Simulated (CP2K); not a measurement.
**CH3Br (bromomethane) at BLYP-D3(BJ)/DZVP-MOLOPT-SR-GTH (core potential)**

What is the vertical singlet–triplet gap of CH3Br (bromomethane) at BLYP-D3(BJ)/DZVP-MOLOPT-SR-GTH (core potential)? 

The calculation is run with CP2K 2026.2.

1 further run of the same task is left out (set aside as unsound or not needed).

**The experiment to reproduce.**

NIST CCCBDB quotes, for the gas: dipole moment 1.81 D.

The results are compared with them further down.

**1. The structure to begin with**

CH3Br: 5 atoms, total charge 0, spin state singlet. As SMILES, `CBr`. Geometry: relaxed at PBE0-D4/def2-TZVP.

Bond lengths: C1–Br2 1.933 Å, C1–H3 1.086 Å, C1–H4 1.086 Å, C1–H5 1.086 Å. Angles: Br2–C1–H3 108.0°, Br2–C1–H4 108.0°, Br2–C1–H5 108.0°, H3–C1–H4 110.9°, H3–C1–H5 110.9°, H4–C1–H5 110.9°.

**2. A single-point energy at BLYP-D3(BJ)/DZVP-MOLOPT-SR-GTH (core potential)**

File molecule.inp:

```
&GLOBAL
  PROJECT molecule
  RUN_TYPE ENERGY
  PRINT_LEVEL MEDIUM
&END
&FORCE_EVAL
  METHOD Quickstep
  &DFT
    BASIS_SET_FILE_NAME BASIS_MOLOPT
    POTENTIAL_FILE_NAME GTH_POTENTIALS
    CHARGE 0
    MULTIPLICITY 1
    &QS
      METHOD GPW
      EPS_DEFAULT 1.0E-10
    &END
    &MGRID
      CUTOFF 400
      REL_CUTOFF 50
      NGRIDS 4
    &END
    &POISSON
      PERIODIC NONE
      POISSON_SOLVER MULTIPOLE
    &END
    &SCF
      SCF_GUESS ATOMIC
      EPS_SCF 1.0E-06
      MAX_SCF 40
      &OT ON
        MINIMIZER DIIS
        PRECONDITIONER FULL_SINGLE_INVERSE
      &END
      &OUTER_SCF
        EPS_SCF 1.0E-06
        MAX_SCF 8
      &END
    &END
    &XC
      &XC_FUNCTIONAL BLYP
      &END
      &VDW_POTENTIAL
        POTENTIAL_TYPE PAIR_POTENTIAL
        &PAIR_POTENTIAL
          TYPE DFTD3(BJ)
          PARAMETER_FILE_NAME dftd3.dat
          REFERENCE_FUNCTIONAL BLYP
          R_CUTOFF 15
        &END
      &END
    &END
    &PRINT
      &MOMENTS
        PERIODIC F
        REFERENCE COM
        MAX_MOMENT 1
      &END
      &MO_CUBES
        NLUMO 1
        NHOMO -1
        WRITE_CUBE F
      &END
      &HIRSHFELD OFF
      &END
    &END
  &END
  &SUBSYS
    &CELL
      ABC [angstrom] 8.9 9.1 8.8
      PERIODIC NONE
    &END
    &COORD
      UNIT bohr
      C     -0.2008779     0.2335701     0.1670518
      Br     1.8918048    -2.2003971    -1.5745198
      H      0.9760435     1.8400263     0.6638608
      H     -0.9567683    -0.6691520     1.8481521
      H     -1.7102021     0.7959526    -1.1045449
    &END
    &TOPOLOGY
      &CENTER_COORDINATES
      &END
    &END
    &KIND C
      BASIS_SET DZVP-MOLOPT-SR-GTH-q4
      POTENTIAL GTH-BLYP-q4
    &END
    &KIND Br
      BASIS_SET DZVP-MOLOPT-SR-GTH-q7
      POTENTIAL GTH-BLYP-q7
    &END
    &KIND H
      BASIS_SET DZVP-MOLOPT-SR-GTH-q1
      POTENTIAL GTH-BLYP-q1
    &END
  &END
&END
```

Started as:

```bash
$ OMP_NUM_THREADS=1 cp2k.psmp molecule.inp > molecule.out
```

What it wrote:

```text
CP2K| version string:                                       CP2K version 2026.2
[...]
 GLOBAL| Method name                                                        CP2K
[...]
 GLOBAL| Run type                                                         ENERGY
[...]
 DFT| Spin restricted Kohn-Sham (RKS) calculation                            RKS
 DFT| Multiplicity                                                             1
[...]
 DFT| Charge                                                                   0
[...]
 FUNCTIONAL| BECKE88:
 FUNCTIONAL| LYP:
[...]
 QS| Method:                                                                 GPW
[...]
 QS| Density cutoff [a.u.]:                                                200.0
[...]
 QS| Relative density cutoff [a.u.]:                                        25.0
[...]
                             - Atoms:                                          5
[...]
                             - Spherical basis functions:                     41
[...]
 Number of electrons:                                                         14
[...]
     1 OT DIIS     0.80E-01    0.5     0.18952850       -20.3176518846 -2.03E+01
[...]
    19 OT DIIS     0.80E-01    0.5     0.00000058       -20.8181561253 -5.75E-11
  *** SCF run converged in    19 steps ***
[...]
  Overlap energy of the core charge distribution:               0.00000102957395
  Self energy of the core charge distribution:                -45.22770052818559
  Core Hamiltonian energy:                                     11.91058706480381
  Hartree energy:                                              17.85889162552511
  Exchange-correlation energy:                                 -5.35461835220490
  Dispersion energy:                                           -0.00531696477721
  Total energy:                                               -20.81815612526482
[...]
                     Mulliken Population Analysis
 #  Atom  Element  Kind  Atomic population                           Net charge
       1     C        1          4.195858                             -0.195858
       2     Br       2          7.082946                             -0.082946
       3     H        3          0.907053                              0.092947
       4     H        3          0.906963                              0.093037
       5     H        3          0.907180                              0.092820
 # Total charge                             14.000000                 -0.000000
[...]
  Dipole moment [Debye]
    X= -0.9755990E+00 Y=  0.1132977E+01 Z=  0.8138999E+00  Total=      1.7023110
[...]
 HOMO - LUMO gap [eV] :    5.783870
 ENERGY| Total FORCE_EVAL ( QS ) energy [hartree]            -20.818156125264817
[...]
```

Run time: 11 s. Hardware: 1 thread of Arm Neoverse V2, shared host; peak memory 0.64 GiB.

**3. The triplet at the same level**

File qs.inp:

```
&FORCE_EVAL
  METHOD QS
  &DFT
    BASIS_SET_FILE_NAME BASIS_MOLOPT
    POTENTIAL_FILE_NAME GTH_POTENTIALS
    MULTIPLICITY 3
    UKS T
    &QS
      METHOD GPW
      EPS_DEFAULT 1.0E-10
    &END QS
    &MGRID
      CUTOFF 400
      REL_CUTOFF 50
      NGRIDS 4
    &END MGRID
    &POISSON
      PERIODIC NONE
      POISSON_SOLVER MULTIPOLE
    &END POISSON
    &SCF
      SCF_GUESS ATOMIC
      EPS_SCF 1.0E-06
      MAX_SCF 40
      &OT
        MINIMIZER DIIS
        PRECONDITIONER FULL_ALL
      &END OT
      &OUTER_SCF
        EPS_SCF 1.0E-06
        MAX_SCF 5
      &END OUTER_SCF
    &END SCF
    &XC
      &XC_FUNCTIONAL BLYP
      &END XC_FUNCTIONAL
      &VDW_POTENTIAL
        POTENTIAL_TYPE PAIR_POTENTIAL
        &PAIR_POTENTIAL
          TYPE DFTD3(BJ)
          PARAMETER_FILE_NAME dftd3.dat
          REFERENCE_FUNCTIONAL BLYP
          R_CUTOFF 15
        &END PAIR_POTENTIAL
      &END VDW_POTENTIAL
    &END XC
    &PRINT
      &MOMENTS
        PERIODIC F
        REFERENCE COM
        MAX_MOMENT 1
      &END MOMENTS
      &MO_CUBES
        NLUMO 1
        NHOMO -1
        WRITE_CUBE F
      &END MO_CUBES
      &HIRSHFELD OFF
      &END HIRSHFELD
    &END PRINT
  &END DFT
  &SUBSYS
    &CELL
      ABC 8.9 9.1 8.8
      PERIODIC NONE
    &END CELL
    &COORD
      C     -0.106300     0.123600     0.088400
      Br     1.001100    -1.164400    -0.833200
      H      0.516500     0.973700     0.351300
      H     -0.506300    -0.354100     0.978000
      H     -0.905000     0.421200    -0.584500
    &END COORD
    &TOPOLOGY
      &CENTER_COORDINATES
      &END CENTER_COORDINATES
    &END TOPOLOGY
    &KIND C
      BASIS_SET DZVP-MOLOPT-SR-GTH-q4
      POTENTIAL GTH-BLYP-q4
    &END KIND
    &KIND Br
      BASIS_SET DZVP-MOLOPT-SR-GTH-q7
      POTENTIAL GTH-BLYP-q7
    &END KIND
    &KIND H
      BASIS_SET DZVP-MOLOPT-SR-GTH-q1
      POTENTIAL GTH-BLYP-q1
    &END KIND
  &END SUBSYS
&END FORCE_EVAL

&GLOBAL
  PROJECT_NAME qs
  RUN_TYPE ENERGY
  PRINT_LEVEL MEDIUM
&END GLOBAL
```

Started as:

```bash
$ OMP_NUM_THREADS=1 cp2k.psmp -i qs.inp -o qs.out
```

What it wrote:

```text
CP2K| version string:                                       CP2K version 2026.2
[...]
 GLOBAL| Method name                                                        CP2K
[...]
 GLOBAL| Run type                                                         ENERGY
[...]
 DFT| Spin unrestricted (spin-polarized) Kohn-Sham calculation               UKS
 DFT| Multiplicity                                                             3
[...]
 DFT| Charge                                                                   0
[...]
 FUNCTIONAL| BECKE88:
 FUNCTIONAL| LYP:
[...]
 QS| Method:                                                                 GPW
[...]
 QS| Density cutoff [a.u.]:                                                200.0
[...]
 QS| Relative density cutoff [a.u.]:                                        25.0
[...]
                             - Atoms:                                          5
[...]
                             - Spherical basis functions:                     41
[...]
 Number of electrons:                                                          8
[...]
     1 OT DIIS     0.15E+00    1.0     0.08499279       -19.9024016337 -1.99E+01
[...]
    19 OT DIIS     0.15E+00    1.0     0.00000083       -20.6074763317 -1.62E-10
  *** SCF run converged in    19 steps ***
[...]
  Overlap energy of the core charge distribution:               0.00000102957312
  Self energy of the core charge distribution:                -45.22770052818559
  Core Hamiltonian energy:                                     12.20269450700207
  Hartree energy:                                              17.80169894147007
  Exchange-correlation energy:                                 -5.37885331675879
  Dispersion energy:                                           -0.00531696475358
  Total energy:                                               -20.60747633165270
[...]
                     Mulliken Population Analysis
 #  Atom  Element  Kind  Atomic population (alpha,beta) Net charge  Spin moment
       1     C        1         2.490583     1.855614    -0.346197     0.634969
       2     Br       2         4.069929     2.801484     0.128587     1.268444
       3     H        3         0.486772     0.439030     0.074199     0.047742
       4     H        3         0.487284     0.438149     0.074567     0.049135
       5     H        3         0.465433     0.465723     0.068844    -0.000291
 # Total charge and spin        8.000000     6.000000    -0.000000     2.000000
[...]
  Dipole moment [Debye]
    X= -0.2424060E+00 Y=  0.3204572E+00 Z=  0.2974164E+00  Total=      0.4999100
[...]
 HOMO - LUMO gap [eV] :    0.131689
 ENERGY| Total FORCE_EVAL ( QS ) energy [hartree]            -20.607476331652702
[...]
```

Wall time 22 s (1 thread of Arm Neoverse V2, shared host); peak memory 0.8 GiB.

**4. Results**

Level: BLYP-D3(BJ)/DZVP-MOLOPT-SR-GTH (core potential).

```
                                        quantity          value
                           singlet: total energy   -20.81816 Eh
                          singlet: dipole moment         1.70 D
                            singlet: HOMO energy       -6.32 eV
                            singlet: LUMO energy       -0.54 eV
                          singlet: HOMO–LUMO gap        5.78 eV
                      singlet: dispersion energy  -13.96 kJ/mol
                           triplet: total energy   -20.60748 Eh
                          triplet: dipole moment         0.50 D
     triplet: HOMO energy (highest over α and β)       -0.93 eV
                      triplet: dispersion energy  -13.96 kJ/mol
                                   triplet: ⟨S²⟩          2.003
vertical energy of the triplet above the singlet       5.733 eV
```

**Reading.** At this shape the triplet lies 5.73 eV (132 kcal/mol) above the singlet. At BLYP-D3(BJ)/DZVP-MOLOPT-SR-GTH: Experiment gives 1.81 D for the dipole moment (NIST CCCBDB), so the computed value is 0.11 D (6 %) too low.
